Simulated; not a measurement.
# Mg3Ti: magnetic states, part 2 of 4

Aim, for Mg3Ti: make a base run at the listed cell, then find which magnetic order is lowest.

DFT PBE, scalar-relativistic, plane waves, PAW.

## Step 5: Magnetic start: ferromagnetic

input.yaml

```yaml
crystal:
  lattice:
    - [3.067404, 0.0, 0.0]
    - [0.0, 5.049574, 0.0]
    - [0.0, 0.0, 5.474637]
  atoms:
    - { symbol: Mg, position: [0.0, 0.0, 0.663745] }
    - { symbol: Mg, position: [0.0, 0.5, 0.323003] }
    - { symbol: Mg, position: [0.5, 0.5, 0.845957] }
    - { symbol: Ti, position: [0.5, 0.0, 0.167295], spin: 1.0 }
basis:
  ecutwfc: 420
kpoints:
  mp_grid: { grid: [14, 8, 8] }
hamiltonian:
  xc: pbe
scf:
  occupations: { method: gaussian, width: 0.1 }
  lower_state_search: "off"
output:
  forces: true
  stress: true
  eigenvalues: true
  populations: true
magnetization:
  spin_polarized: true
```

On the command line:

```sh
dft run input.yaml --threads 1 --pin off --max-ram 2560MiB --backend cpu --events-out ev --progress --plain --runs-dir out
```

What it wrote:

```text
Warning: RAYON_NUM_THREADS=1 ignored (pool sized by the plan → 1); use --threads N
Engine: dft, aarch64-unknown-linux-gnu
Pseudopotentials: kind: paw
Pseudopotential: Mg, paw, valence charge 10, recommended cutoff 420 eV (normal), Mg.paw
Pseudopotential: Ti, paw, valence charge 12, recommended cutoff 420 eV (normal), Ti.paw
Functional definition: PBE
  parameter kappa = 0.804
  parameter beta = 0.06672455060314922
  exchange = pbe_x(kappa = kappa, mu = beta*pi^2/3)
  correlation = pbe_c(beta = beta)
Crystal: 4 atoms, lattice volume = 84.797 Å³
Basis set: ecut = 420 eV, 1661 PW (Γ), exchange–correlation on 48×72×80 points (8 copies of the dense FFT grid, shifted against one another)
Bands: 26, of which v1, the nominal top of the filled ones, is band 21 counted from 1 (20 counted from 0)
Symmetry: 4 space group operations
Space group: Pmm2 (ITA 25), of the structure as read, at distance tolerance 4.4e-5 Å
Magnetic group: BNS 25.57 (UNI 155), of the structure as read, at distance tolerance 4.4e-5 Å
k-points: 200 of 896 (time reversal used)
Non-local potential: Mg, projectors of the file, l = 0: 3, l = 1: 2, l = 2: 1
Non-local potential: Ti, projectors of the file, l = 0: 3, l = 1: 2, l = 2: 3, l = 3: 1
PAW form: soft (Blöchl's): semilocal exchange-correlation on the pseudo side does not see the compensation charge
PAW one-centre angular grid: Mg, 110 points (default); XC on 64 Gauss nodes
PAW one-centre angular grid: Ti, 590 points (default); XC on 64 Gauss nodes
Initial density: superposition of atomic densities (chi_scale 0.1, normalization cell)
Starting moments: Σ|m| = 1 μB on 1 of 4 sites
Initial wavefunctions: pseudopotential atomic-orbital guess
Functional: x = pbe(κ = 0.804, μ = 0.2195149727645171), c = pbe(β = 0.06672455060314922)
SCF iter   1: F=—  HF=-8270.886015 eV  |F-HF|=—  |Δ(HF+E_count)|=         —  Δρ=1.81e-2 (↑1.73e-2 ↓1.81e-2)  dr2=3.91e0  dr2_m=4.47e-2  M=1.250 μB ∫|m|=1.301 μB  β_m=1.00  ethr=3.10e-3  ⟨swp⟩=4.9  Hψ=36778  notcnv=0
preconditioner: auto → Kerker (q_TF=auto, 2.427 Å⁻¹)  [metal: Δε(μ)=0.002 eV  Ē_g=3.500 eV  σ=0.100 eV  W_gap=0.01  n_scr=20 (ndim 8)  ℏωp=12.8 eV  f_vac=0.000  D(μ)=4.59/eV (n_scr^D=42)]
spin=Collinear: Kerker preconditioning applied to the charge; magnetization (m = ρ↑ − ρ↓) channel mixes plain (no charge-response kernel on spin).
SCF iter   2: F=—  HF=-8270.665044 eV  |F-HF|=—  |Δ(HF+E_count)|=   2.21e-1  Δρ=1.19e-2 (↑1.19e-2 ↓8.42e-3)  dr2=1.24e0  dr2_m=6.08e-3  M=1.321 μB ∫|m|=1.403 μB  β_m=1.00  ethr=3.10e-3  ⟨swp⟩=2.0  Hψ=15289  notcnv=0  defer=80
SCF iter   3: F=—  HF=-8270.501641 eV  |F-HF|=—  |Δ(HF+E_count)|=   1.63e-1  Δρ=7.50e-3 (↑7.50e-3 ↓5.98e-3)  dr2=5.09e-1  dr2_m=2.60e-3  M=1.391 μB ∫|m|=1.491 μB  β_m=1.00  ethr=2.96e-3  ⟨swp⟩=2.0  Hψ=12100  notcnv=0  defer=81
SCF iter   4: F=—  HF=-8270.382189 eV  |F-HF|=—  |Δ(HF+E_count)|=   1.19e-1  Δρ=2.61e-3 (↑2.26e-3 ↓2.61e-3)  dr2=1.55e-2  dr2_m=1.20e-3  M=1.434 μB ∫|m|=1.543 μB  β_m=1.00  ethr=1.21e-3  ⟨swp⟩=2.1  Hψ=14727  notcnv=0  defer=84
SCF iter   5: F=—  HF=-8270.382066 eV  |F-HF|=—  |Δ(HF+E_count)|=   1.23e-4  Δρ=1.49e-3 (↑1.21e-3 ↓1.49e-3)  dr2=4.95e-3  dr2_m=4.71e-4  M=1.472 μB ∫|m|=1.588 μB  β_m=1.00  ethr=3.68e-5  ⟨swp⟩=2.0  Hψ=15190  notcnv=0  defer=74
SCF iter   6: F=—  HF=-8270.382147 eV  |F-HF|=—  |Δ(HF+E_count)|=   8.07e-5  Δρ=8.40e-4 (↑8.40e-4 ↓5.32e-4)  dr2=4.87e-4  dr2_m=1.65e-4  M=1.492 μB ∫|m|=1.611 μB  β_m=1.00  ethr=1.18e-5  ⟨swp⟩=2.0  Hψ=15906  notcnv=0  defer=74
SCF iter   7: F=—  HF=-8270.382674 eV  |F-HF|=—  |Δ(HF+E_count)|=   5.27e-4  Δρ=4.76e-4 (↑4.76e-4 ↓2.58e-4)  dr2=2.09e-4  dr2_m=7.71e-5  M=1.508 μB ∫|m|=1.629 μB  β_m=0.30  ethr=1.16e-6  ⟨swp⟩=2.0  Hψ=17679  notcnv=0  defer=74
Mixer restart at iter 7: flushing history
spin-set hold released at iteration 7 (site moments contracting): the magnetisation degrees of freedom join the quasi-Newton model from the next iteration; the mixer history was flushed
SCF iter   8: F=—  HF=-8270.383025 eV  |F-HF|=—  |Δ(HF+E_count)|=   3.51e-4  Δρ=3.10e-4 (↑3.10e-4 ↓2.46e-4)  dr2=7.53e-5  dr2_m=4.51e-5  M=1.509 μB ∫|m|=1.631 μB  β_m=0.65  ethr=4.98e-7  ⟨swp⟩=1.7  Hψ=11025  notcnv=0  defer=74
SCF iter   9: F=—  HF=-8270.383481 eV  |F-HF|=—  |Δ(HF+E_count)|=   4.56e-4  Δρ=4.52e-4 (↑4.52e-4 ↓1.09e-4)  dr2=2.49e-4  dr2_m=4.57e-5  M=1.520 μB ∫|m|=1.643 μB  β_m=0.56  ethr=1.79e-7  ⟨swp⟩=2.0  Hψ=17645  notcnv=0  defer=76
SCF iter  10: F=—  HF=-8270.383478 eV  |F-HF|=—  |Δ(HF+E_count)|=   3.39e-6  Δρ=1.30e-4 (↑1.30e-4 ↓1.12e-4)  dr2=9.46e-6  dr2_m=9.51e-6  M=1.520 μB ∫|m|=1.644 μB  β_m=0.78  ethr=1.79e-7  ⟨swp⟩=2.0  Hψ=14825  notcnv=0  defer=76
SCF iter  11: F=—  HF=-8270.383504 eV  |F-HF|=—  |Δ(HF+E_count)|=   2.67e-5  Δρ=7.44e-5 (↑7.44e-5 ↓2.98e-5)  dr2=3.36e-6  dr2_m=1.99e-6  M=1.528 μB ∫|m|=1.653 μB  β_m=0.89  ethr=2.25e-8  ⟨swp⟩=2.0  Hψ=17675  notcnv=0  defer=76
SCF iter  12: F=—  HF=-8270.383507 eV  |F-HF|=—  |Δ(HF+E_count)|=   2.27e-6  Δρ=3.58e-5 (↑3.58e-5 ↓1.21e-5)  dr2=1.14e-6  dr2_m=4.06e-7  M=1.530 μB ∫|m|=1.656 μB  β_m=0.95  ethr=8.01e-9  ⟨swp⟩=2.0  Hψ=13649  notcnv=0  defer=76
iter 13 did not close the SCF: its close was put off for a magnetic moment that had not settled (scf_convergence_deferred on its scf_iter line)
SCF iter  13: F=-8270.383507 eV  HF=-8270.383507 eV  |F-HF|=2.01e-8  |Δ(HF+E_count)|=   3.97e-7  Δρ=3.74e-6 (↑3.74e-6 ↓3.56e-6)  dr2=4.06e-8  dr2_m=4.14e-9  M=1.531 μB ∫|m|=1.657 μB  β_m=0.92  ethr=2.38e-10  ⟨swp⟩=4.7  Hψ=40887  notcnv=0
SCF iter  14: F=-8270.383507 eV  HF=-8270.383507 eV  |F-HF|=1.51e-9  |Δ(HF+E_count)|=   6.85e-9  Δρ=1.48e-6 (↑1.48e-6 ↓1.34e-6)  dr2=2.45e-9  dr2_m=9.95e-10  M=1.531 μB ∫|m|=1.657 μB  ethr=9.67e-11  ⟨swp⟩=2.6  Hψ=31564  notcnv=0
the search or the solves at the SCF's close seem to have found levels that the self-consistency loop had missed (the run counts 2). By its estimate they hold under 1e-12 electrons; where the run keeps them, the occupations were computed again with them
SCF 1 converged in 14 iterations: F = -8270.383507 eV  dr2 = 2.45e-9
SCF converged after 14 iterations
Magnetization: 1.5314 μB (21.7657 up, 20.2343 down)
Absolute magnetization: 1.6579 μB (∫|ρ↑−ρ↓|, with the PAW one-centre terms)
Spin contamination: 0.0372 ħ² per cell (⟨S²⟩ above its minimum at these occupations)
Per-site moments (μB) at R_I (Å): [(0.024322290493983142, 1.26530415), (0.031239598736895195, 1.2493355555680772), (0.006536117431086646, 1.2493355555680772), (1.1058139079178932, 1.26530415)]
Free energy (F): -8270.383507 eV
Harris-Foulkes:  -8270.383507 eV  (|F-HF|=1.51e-9)
Internal energy: -8270.366763 eV  (E = F + TS)
E sigma→0 (E₀):  -8270.375135 eV
Entropy (-TS):   -0.016744 eV (-4.186 meV/atom)
Fermi energy:    7.149752 eV
--- Per-component energies (eV) ---
  E_band       = -1245.769147
  E_kinetic    = 495.503020
  E_local      = -5723.907948  (includes V_loc(G=0)·N_el)
  E_nonlocal   = 296.882841
  E_hartree    = 2085.666537
  E_xc         = -182.216373
  E_vxc        = -231.202341  (∫ρ·V_xc dr)
  E_paw        = -1924.770360  (= ΣΔE_a)
  E_vpaw       = -254.377595  (= ΣTr[D̂ρ^β])
  E_aug_tail   = 0.000113  (compensation charges beyond the density's cutoff)
  E_ewald      = -3317.524592
  E_smearing   = -0.016744  (= −TS)
  E_closure    = 0.000000  (closes the sum)
  Σ components = -8270.383507   (vs F -8270.383507, Δ=0.00e0)
--- Forces (eV/Å), atoms counted from 1 ---
  atom   1  Mg     0.00000000     0.00000000    -0.03576932
  atom   2  Mg     0.00000000     0.00000000     0.03365683
  atom   3  Mg     0.00000000     0.00000000     0.06059837
  atom   4  Ti     0.00000000     0.00000000    -0.05848807
  max |Σ_I F_I| component: 2.20e-6 eV/Å
--- Stress (GPa, compression-positive) ---
       -0.019855       0.000000       0.000000
        0.000000      -0.035901       0.000000
        0.000000       0.000000       0.071086
  P = ⅓ Tr σ = 0.0051 GPa (0.051 kbar)
--- Band table (eV; the first three rows and the last of 400) ---
  k-point 0 ↑: bands = ["-68.5987", "-68.1683", "-68.1605", "-50.1925", "-35.3552", "-35.3549", "-35.3365", "-34.9397", "-34.9359", "-34.9211", "-34.9038", "-34.8909", "-34.8901", "-26.4898", "-26.4827", "-26.2790", "0.3562", "4.5296", "5.3585", "5.5585", "5.9244", "6.8310", "7.2444", "8.6832", "8.7298", "9.6103"]
  k-point 1 ↑: bands = ["-68.5987", "-68.1683", "-68.1605", "-50.1925", "-35.3551", "-35.3549", "-35.3365", "-34.9397", "-34.9360", "-34.9211", "-34.9039", "-34.8909", "-34.8901", "-26.4899", "-26.4827", "-26.2790", "0.4375", "3.9733", "5.3914", "5.9077", "5.9666", "6.8850", "7.4446", "8.6837", "8.7272", "9.5664"]
  k-point 2 ↑: bands = ["-68.5987", "-68.1683", "-68.1605", "-50.1925", "-35.3549", "-35.3549", "-35.3365", "-34.9397", "-34.9361", "-34.9211", "-34.9039", "-34.8908", "-34.8901", "-26.4901", "-26.4827", "-26.2790", "0.6797", "3.1210", "5.5177", "5.8719", "6.3339", "7.0221", "7.8252", "8.6848", "8.7211", "9.6596"]
  k-point 199 ↓: bands = ["-68.5971", "-68.1642", "-68.1551", "-49.2365", "-35.3854", "-35.3540", "-35.3292", "-34.9435", "-34.9433", "-34.9322", "-34.9275", "-34.8852", "-34.8733", "-25.5524", "-25.5340", "-25.5105", "5.6875", "5.9011", "6.4359", "6.4450", "6.7619", "6.8794", "7.7334", "7.7706", "8.6215", "9.6022"]
--- Löwdin populations: 4 sites ---
  site symbol       q [e]    m [muB]
     0     Mg      9.2843    -0.0206
     1     Mg      9.3009    -0.0178
     2     Mg      9.3477    -0.0174
     3     Ti     12.4482     1.4173
  spilling = 0.038546 (of n_electrons = 42.000000)
```

Wall time 1.7 min (1 thread of Arm Neoverse V2, shared host); peak memory 0.88 GiB.

This run gives -2067.5938 eV/atom at zero smearing, pressure 0.01 GPa, largest force 0.061 eV/Å and no gap on the mesh. Site moments in spheres: Ti +1.11 μB; cell moment 1.53 μB.

## Step 6: Magnetic start: large parallel starting moments

Changes to input.yaml since step 5:

```diff
@@ -9,3 +9,3 @@
     - { symbol: Mg, position: [0.5, 0.5, 0.845957] }
-    - { symbol: Ti, position: [0.5, 0.0, 0.167295], spin: 1.0 }
+    - { symbol: Ti, position: [0.5, 0.0, 0.167295], spin: 2.5 }
 basis:
```

On the command line:

```sh
dft run input.yaml --threads 1 --pin off --max-ram 2560MiB --backend cpu --events-out ev --progress --plain --runs-dir out
```

What it wrote:

```text
Warning: RAYON_NUM_THREADS=1 ignored (pool sized by the plan → 1); use --threads N
[... 9 set-up lines as earlier in the session ...]
Crystal: 4 atoms, lattice volume = 84.797 Å³
Basis set: ecut = 420 eV, 1661 PW (Γ), exchange–correlation on 48×72×80 points (8 copies of the dense FFT grid, shifted against one another)
Bands: 27, of which v1, the nominal top of the filled ones, is band 21 counted from 1 (20 counted from 0)
[... 2 set-up lines as earlier in the session ...]
Magnetic group: BNS 25.57 (UNI 155), of the structure as read, at distance tolerance 4.4e-5 Å
k-points: 200 of 896 (time reversal used)
[... 6 set-up lines as earlier in the session ...]
Starting moments: Σ|m| = 2.5 μB on 1 of 4 sites
[... 2 set-up lines as earlier in the session ...]
SCF iter   1: F=—  HF=-8270.644240 eV  |F-HF|=—  |Δ(HF+E_count)|=         —  Δρ=4.34e-2 (↑2.09e-2 ↓4.34e-2)  dr2=5.72e0  dr2_m=5.52e-1  M=2.289 μB ∫|m|=2.431 μB  β_m=0.30  ethr=3.10e-3  ⟨swp⟩=5.3  Hψ=39216  notcnv=0
preconditioner: auto → Kerker (q_TF=auto, 2.427 Å⁻¹)  [metal: Δε(μ)=0.001 eV  Ē_g=4.063 eV  σ=0.100 eV  W_gap=0.01  n_scr=20 (ndim 8)  ℏωp=12.8 eV  f_vac=0.000  D(μ)=2.79/eV (n_scr^D=20)]
spin=Collinear: Kerker preconditioning applied to the charge; magnetization (m = ρ↑ − ρ↓) channel mixes plain (no charge-response kernel on spin).
SCF iter   2: F=—  HF=-8270.390797 eV  |F-HF|=—  |Δ(HF+E_count)|=   2.53e-1  Δρ=3.75e-2 (↑3.75e-2 ↓2.82e-2)  dr2=1.04e0  dr2_m=7.72e-1  M=1.863 μB ∫|m|=1.992 μB  β_m=0.30  ethr=3.10e-3  ⟨swp⟩=2.2  Hψ=16269  notcnv=0  defer=414
SCF iter   3: F=—  HF=-8270.390891 eV  |F-HF|=—  |Δ(HF+E_count)|=   9.40e-5  Δρ=2.71e-2 (↑2.71e-2 ↓2.14e-2)  dr2=6.33e-1  dr2_m=4.18e-1  M=1.835 μB ∫|m|=1.971 μB  β_m=0.30  ethr=2.48e-3  ⟨swp⟩=2.0  Hψ=12144  notcnv=0  defer=417
SCF iter   4: F=—  HF=-8270.299799 eV  |F-HF|=—  |Δ(HF+E_count)|=   9.11e-2  Δρ=1.80e-2 (↑1.16e-2 ↓1.80e-2)  dr2=3.93e-2  dr2_m=1.67e-1  M=1.883 μB ∫|m|=2.020 μB  β_m=0.30  ethr=1.51e-3  ⟨swp⟩=2.2  Hψ=16820  notcnv=0  defer=417
SCF iter   5: F=—  HF=-8270.326496 eV  |F-HF|=—  |Δ(HF+E_count)|=   2.67e-2  Δρ=1.40e-2 (↑1.40e-2 ↓1.28e-2)  dr2=1.47e-2  dr2_m=1.37e-1  M=1.788 μB ∫|m|=1.925 μB  β_m=0.30  ethr=9.35e-5  ⟨swp⟩=2.1  Hψ=18336  notcnv=0  defer=401
SCF iter   6: F=—  HF=-8270.346434 eV  |F-HF|=—  |Δ(HF+E_count)|=   1.99e-2  Δρ=1.01e-2 (↑9.41e-3 ↓1.01e-2)  dr2=7.76e-4  dr2_m=7.37e-2  M=1.774 μB ∫|m|=1.914 μB  β_m=0.30  ethr=3.50e-5  ⟨swp⟩=2.1  Hψ=14046  notcnv=0  defer=398
SCF iter   7: F=—  HF=-8270.359881 eV  |F-HF|=—  |Δ(HF+E_count)|=   1.34e-2  Δρ=8.03e-3 (↑8.03e-3 ↓7.73e-3)  dr2=4.34e-4  dr2_m=4.82e-2  M=1.739 μB ∫|m|=1.880 μB  β_m=0.30  ethr=1.85e-6  ⟨swp⟩=2.5  Hψ=18471  notcnv=0  defer=396
SCF iter   8: F=—  HF=-8270.368215 eV  |F-HF|=—  |Δ(HF+E_count)|=   8.33e-3  Δρ=6.18e-3 (↑5.67e-3 ↓6.18e-3)  dr2=4.93e-4  dr2_m=2.73e-2  M=1.725 μB ∫|m|=1.868 μB  β_m=0.30  ethr=1.03e-6  ⟨swp⟩=2.0  Hψ=17826  notcnv=0  defer=396
SCF iter   9: F=—  HF=-8270.373287 eV  |F-HF|=—  |Δ(HF+E_count)|=   5.07e-3  Δρ=5.36e-3 (↑5.36e-3 ↓4.71e-3)  dr2=7.29e-4  dr2_m=1.97e-2  M=1.693 μB ∫|m|=1.836 μB  β_m=0.30  ethr=1.03e-6  ⟨swp⟩=2.0  Hψ=15741  notcnv=0  defer=394
Mixer restart at iter 9: flushing history
spin-set hold released at iteration 9 (site moments contracting): the magnetisation degrees of freedom join the quasi-Newton model from the next iteration; the mixer history was flushed
SCF iter  10: F=—  HF=-8270.376619 eV  |F-HF|=—  |Δ(HF+E_count)|=   3.33e-3  Δρ=4.19e-3 (↑4.19e-3 ↓3.79e-3)  dr2=3.39e-4  dr2_m=1.23e-2  M=1.675 μB ∫|m|=1.818 μB  β_m=0.59  ethr=1.03e-6  ⟨swp⟩=2.0  Hψ=14669  notcnv=0  defer=394
SCF iter  11: F=—  HF=-8270.382822 eV  |F-HF|=—  |Δ(HF+E_count)|=   6.20e-3  Δρ=1.27e-3 (↑1.27e-3 ↓6.76e-4)  dr2=6.53e-4  dr2_m=7.14e-4  M=1.595 μB ∫|m|=1.734 μB  β_m=0.70  ethr=8.08e-7  ⟨swp⟩=2.3  Hψ=18829  notcnv=0  defer=391
SCF iter  12: F=—  HF=-8270.383220 eV  |F-HF|=—  |Δ(HF+E_count)|=   3.98e-4  Δρ=3.31e-4 (↑2.58e-4 ↓3.31e-4)  dr2=1.28e-4  dr2_m=5.04e-5  M=1.576 μB ∫|m|=1.712 μB  β_m=0.85  ethr=8.08e-7  ⟨swp⟩=2.0  Hψ=16651  notcnv=0  defer=380
SCF iter  13: F=—  HF=-8270.383394 eV  |F-HF|=—  |Δ(HF+E_count)|=   1.74e-4  Δρ=3.18e-4 (↑3.18e-4 ↓1.78e-4)  dr2=4.80e-5  dr2_m=4.32e-5  M=1.557 μB ∫|m|=1.689 μB  β_m=0.93  ethr=3.05e-7  ⟨swp⟩=2.0  Hψ=15086  notcnv=0  defer=380
SCF iter  14: F=—  HF=-8270.383491 eV  |F-HF|=—  |Δ(HF+E_count)|=   9.71e-5  Δρ=1.06e-4 (↑1.06e-4 ↓6.27e-5)  dr2=4.45e-6  dr2_m=4.92e-6  M=1.541 μB ∫|m|=1.668 μB  β_m=0.96  ethr=1.14e-7  ⟨swp⟩=2.0  Hψ=18128  notcnv=0  defer=380
SCF iter  15: F=—  HF=-8270.383507 eV  |F-HF|=—  |Δ(HF+E_count)|=   1.53e-5  Δρ=3.40e-5 (↑3.40e-5 ↓1.17e-5)  dr2=1.72e-6  dr2_m=2.00e-7  M=1.532 μB ∫|m|=1.658 μB  β_m=0.98  ethr=1.06e-8  ⟨swp⟩=2.3  Hψ=18018  notcnv=0  defer=380
SCF iter  16: F=—  HF=-8270.383507 eV  |F-HF|=—  |Δ(HF+E_count)|=   3.52e-7  Δρ=8.67e-6 (↑8.67e-6 ↓3.73e-6)  dr2=1.51e-7  dr2_m=1.37e-8  M=1.531 μB ∫|m|=1.657 μB  β_m=0.99  ethr=4.08e-9  ⟨swp⟩=2.0  Hψ=16646  notcnv=0  defer=380
SCF iter  17: F=-8270.383507 eV  HF=-8270.383507 eV  |F-HF|=7.44e-10  |Δ(HF+E_count)|=   1.71e-8  Δρ=1.73e-6 (↑1.73e-6 ↓9.21e-7)  dr2=2.33e-9  dr2_m=8.79e-10  M=1.531 μB ∫|m|=1.657 μB  ethr=2.38e-10  ⟨swp⟩=7.7  Hψ=36884  notcnv=0
SCF 1 converged in 17 iterations: F = -8270.383507 eV  dr2 = 2.33e-9
SCF converged after 17 iterations
Magnetization: 1.5315 μB (21.7657 up, 20.2343 down)
Absolute magnetization: 1.6579 μB (∫|ρ↑−ρ↓|, with the PAW one-centre terms)
Spin contamination: 0.0372 ħ² per cell (⟨S²⟩ above its minimum at these occupations)
Per-site moments (μB) at R_I (Å): [(0.024325059563896332, 1.26530415), (0.0312406435540661, 1.2493355555680772), (0.006536810882998081, 1.2493355555680772), (1.105851154808445, 1.26530415)]
Free energy (F): -8270.383507 eV
Harris-Foulkes:  -8270.383507 eV  (|F-HF|=7.44e-10)
Internal energy: -8270.366763 eV  (E = F + TS)
E sigma→0 (E₀):  -8270.375135 eV
Entropy (-TS):   -0.016744 eV (-4.186 meV/atom)
Fermi energy:    7.149747 eV
--- Per-component energies (eV) ---
  E_band       = -1245.767765
  E_kinetic    = 495.503399
  E_local      = -5723.908473  (includes V_loc(G=0)·N_el)
  E_nonlocal   = 296.882926
  E_hartree    = 2085.666988
  E_xc         = -182.216425
  E_vxc        = -231.202410  (∫ρ·V_xc dr)
  E_paw        = -1924.770700  (= ΣΔE_a)
  E_vpaw       = -254.377208  (= ΣTr[D̂ρ^β])
  E_aug_tail   = 0.000113  (compensation charges beyond the density's cutoff)
  E_ewald      = -3317.524592
  E_smearing   = -0.016744  (= −TS)
  E_closure    = -0.000000  (closes the sum)
  Σ components = -8270.383507   (vs F -8270.383507, Δ=0.00e0)
--- Forces (eV/Å), atoms counted from 1 ---
  atom   1  Mg     0.00000000     0.00000000    -0.03577151
  atom   2  Mg     0.00000000     0.00000000     0.03364174
  atom   3  Mg     0.00000000     0.00000000     0.06060490
  atom   4  Ti     0.00000000     0.00000000    -0.05847315
  max |Σ_I F_I| component: 1.98e-6 eV/Å
--- Stress (GPa, compression-positive) ---
       -0.019874       0.000000       0.000000
        0.000000      -0.035646       0.000000
        0.000000       0.000000       0.071055
  P = ⅓ Tr σ = 0.0052 GPa (0.052 kbar)
--- Band table (eV; the first three rows and the last of 400) ---
  k-point 0 ↑: bands = ["-68.5986", "-68.1683", "-68.1605", "-50.1925", "-35.3551", "-35.3548", "-35.3365", "-34.9397", "-34.9358", "-34.9210", "-34.9038", "-34.8909", "-34.8901", "-26.4898", "-26.4827", "-26.2790", "0.3562", "4.5295", "5.3585", "5.5586", "5.9244", "6.8311", "7.2444", "8.6832", "8.7298", "9.6102", "10.5840"]
  k-point 1 ↑: bands = ["-68.5986", "-68.1683", "-68.1605", "-50.1925", "-35.3550", "-35.3548", "-35.3365", "-34.9397", "-34.9359", "-34.9210", "-34.9038", "-34.8908", "-34.8901", "-26.4899", "-26.4827", "-26.2790", "0.4375", "3.9733", "5.3914", "5.9077", "5.9666", "6.8851", "7.4445", "8.6837", "8.7272", "9.5663", "10.3041"]
  k-point 2 ↑: bands = ["-68.5986", "-68.1683", "-68.1605", "-50.1925", "-35.3548", "-35.3548", "-35.3364", "-34.9397", "-34.9361", "-34.9210", "-34.9038", "-34.8908", "-34.8901", "-26.4901", "-26.4827", "-26.2790", "0.6797", "3.1210", "5.5177", "5.8719", "6.3339", "7.0221", "7.8251", "8.6848", "8.7211", "9.6596", "9.7987"]
  k-point 199 ↓: bands = ["-68.5970", "-68.1642", "-68.1550", "-49.2365", "-35.3853", "-35.3540", "-35.3291", "-34.9435", "-34.9432", "-34.9322", "-34.9274", "-34.8851", "-34.8733", "-25.5523", "-25.5339", "-25.5105", "5.6875", "5.9011", "6.4360", "6.4450", "6.7619", "6.8793", "7.7334", "7.7706", "8.6216", "9.6022", "10.1438"]
--- Löwdin populations: 4 sites ---
  site symbol       q [e]    m [muB]
     0     Mg      9.2843    -0.0206
     1     Mg      9.3009    -0.0178
     2     Mg      9.3477    -0.0174
     3     Ti     12.4482     1.4174
  spilling = 0.038545 (of n_electrons = 42.000000)
```

It took 2 min on 1 thread of Arm Neoverse V2, shared host; peak memory 0.9 GiB.

Result: -2067.5938 eV/atom at zero smearing, pressure 0.01 GPa, largest force 0.061 eV/Å and no gap on the mesh. Site moments in spheres: Ti +1.11 μB; cell moment 1.53 μB.

[end of part 2 of 4]
